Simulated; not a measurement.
# NaLa3 (Pm-3m): equation of state with a fit in Python

Where is the equilibrium volume of NaLa3 (Pm-3m), and how stiff is it? A script is to give an equation of state with a fit; the system is NaLa3 (Pm-3m).

Computed with the Python package of the program. Level of theory: DFT PBE, plane waves, PAW.

**1. The system**

The structure is cubic, space group Pm-3m (No. 221). The conventional cell has a = 5.256 Å, b = 5.256 Å, c = 5.256 Å, α = 90.00°, β = 90.00°, γ = 90.00°. Around Na (site symmetry m-3m) lie 12 La at 3.72 Å. Around La (site symmetry 4/mmm) lie 4 Na at 3.72 Å and 8 La at 3.72 Å.

The script holds or builds the structure itself.

**2. Script**

eos.py reads:

```python
"""Energy against volume for NaLa3, with a fit."""

import dft as az
import numpy as np
from scipy.optimize import curve_fit

CUTOFF_EV = 420
FILLING = "Fermi-Dirac"
SIGMA = 0.1
KMESH = (5, 5, 5)

VECTORS = np.array([
    [5.256287, 0.0, 0.0],
    [0.0, 5.256287, 0.0],
    [0.0, 0.0, 5.256287],
])
SITES = [
    ("Na", [0.0, 0.0, 0.0]),
    ("La", [0.5, 0.0, 0.5]),
    ("La", [0.0, 0.5, 0.5]),
    ("La", [0.5, 0.5, 0.0]),
]


def crystal_on(cell):
    crystal = az.Crystal(lattice=az.Lattice.of(cell))
    for symbol, position in SITES:
        crystal = crystal.atom(symbol, position)
    return crystal

def vinet(v, e0, v0, b0, b1):
    eta = (v / v0) ** (1 / 3)
    return e0 + 2 * b0 * v0 / (b1 - 1) ** 2 * (2 - (5 + 3 * b1 * (eta - 1) - 3 * eta) * np.exp(-1.5 * (b1 - 1) * (eta - 1)))

# uniform scaling of the cell
volumes, energies = [], []
for scale in np.linspace(0.92, 1.08, 7):
    cell = VECTORS * scale ** (1 / 3)
    calculation = (
        crystal_on(cell).calculation()
        .basis(CUTOFF_EV)
        .occupations(FILLING, width=SIGMA)
        .functional(az.Functional.PBE)
        .kpoints(*KMESH)
    )
    rep = calculation.run().report
    volumes.append(abs(np.linalg.det(cell)) / len(SITES))
    energies.append(rep["free_energy_ev"] / len(SITES))
    print(f"V = {volumes[-1]:8.4f} A^3/atom  F = {energies[-1]:.5f} eV/atom")

guess = (min(energies), volumes[int(np.argmin(energies))], 0.5, 4.5)
(e0, v0, b0, b1), _ = curve_fit(vinet, np.array(volumes), np.array(energies), p0=guess, maxfev=20000)
print(f"Vinet fit: V0 = {v0:.4f} A^3/atom, B0 = {160.21766 * b0:.1f} GPa, B1 = {b1:.2f}")
print("largest residual", round(1000 * float(np.abs(vinet(np.array(volumes), e0, v0, b0, b1) - energies).max()), 3), "meV/atom")
```

**3. The input behind the calls**

The package turns the script's settings into the engine's input (first run):

```yaml
crystal:
  lattice:
    - [5.112206003599432, 0.0, 0.0]
    - [0.0, 5.112206003599432, 0.0]
    - [0.0, 0.0, 5.112206003599432]
  atoms:
    - { symbol: Na, position: [0.0, 0.0, 0.0] }
    - { symbol: La, position: [0.5, 0.0, 0.5] }
    - { symbol: La, position: [0.0, 0.5, 0.5] }
    - { symbol: La, position: [0.5, 0.5, 0.0] }
basis:
  ecutwfc: 420.0
kpoints:
  mp_grid:
    grid: [5, 5, 5]
hamiltonian:
  xc: pbe
scf:
  occupations:
    method: fermi_dirac
    width: 0.1
```

**4. The run**

Launch:

```
$ python eos.py
```

The log of the run:

```text
V =  33.4014 A^3/atom  F = -5058.95456 eV/atom
V =  34.3696 A^3/atom  F = -5058.96727 eV/atom
V =  35.3377 A^3/atom  F = -5058.97522 eV/atom
V =  36.3059 A^3/atom  F = -5058.97893 eV/atom
V =  37.2741 A^3/atom  F = -5058.97885 eV/atom
V =  38.2422 A^3/atom  F = -5058.97540 eV/atom
V =  39.2104 A^3/atom  F = -5058.96896 eV/atom
Vinet fit: V0 = 36.7648 A^3/atom, B0 = 22.5 GPa, B1 = 3.37
largest residual 0.008 meV/atom
```

It took 20 s on 1 thread of Arm Neoverse V1, shared host; peak memory 0.48 GiB.

**5. What changed from run to run**

The engine's inputs for some of the other runs:

Run 2, against run 1:

```diff
@@ -3,3 +3,3 @@
-    - [5.112206003599432, 0.0, 0.0]
-    - [0.0, 5.112206003599432, 0.0]
-    - [0.0, 0.0, 5.112206003599432]
+    - [5.161129607868286, 0.0, 0.0]
+    - [0.0, 5.161129607868286, 0.0]
+    - [0.0, 0.0, 5.161129607868286]
```

Run 4, against run 1:

```diff
@@ -3,3 +3,3 @@
-    - [5.112206003599432, 0.0, 0.0]
-    - [0.0, 5.112206003599432, 0.0]
-    - [0.0, 0.0, 5.112206003599432]
+    - [5.256287, 0.0, 0.0]
+    - [0.0, 5.256287, 0.0]
+    - [0.0, 0.0, 5.256287]
```

Run 7, against run 1:

```diff
@@ -3,3 +3,3 @@
-    - [5.112206003599432, 0.0, 0.0]
-    - [0.0, 5.112206003599432, 0.0]
-    - [0.0, 0.0, 5.112206003599432]
+    - [5.392874603297649, 0.0, 0.0]
+    - [0.0, 5.392874603297649, 0.0]
+    - [0.0, 0.0, 5.392874603297649]
```

**6. The runs side by side**

From the records of these 7 runs:

```tsv
run	volume (Å³/atom)	energy from run 4 (meV/atom)	SCF cycles	CPU time (s)
1	33.401	24.37	7	2.5
2	34.370	11.66	7	2.6
3	35.338	3.71	7	2.5
4	36.306	0.00	7	2.6
5	37.274	0.08	7	2.7
6	38.242	3.53	7	2.8
7	39.210	9.97	7	3
```

Energies are free energies F = E - TS of the smeared occupations. 

**7. Results**

```
                      quantity           value
                 runs compared               7
               range of energy  24.37 meV/atom
lowest point, volume (Å³/atom)          36.306
      equilibrium volume (fit)   36.76 Å³/atom
            bulk modulus (fit)          22 GPa
```

**Reading.** A third-order Birch-Murnaghan fit through the 7 points (the script's own form differs a little) has its minimum at 36.76 Å³ an atom, 1.3 % above the typed cell, with a bulk modulus of 22 GPa and dB/dP = 3.4. From that minimum the energy rises by 24.8 meV an atom on the compressed side and 10.4 meV on the expanded side. For a metal this k-point mesh is coarse: on a finer one energies can move by several to tens of meV an atom and pressures by half a GPa or more, differences at one mesh by less. The structure comes from a database of computed cells and needn't be a stable or known phase.
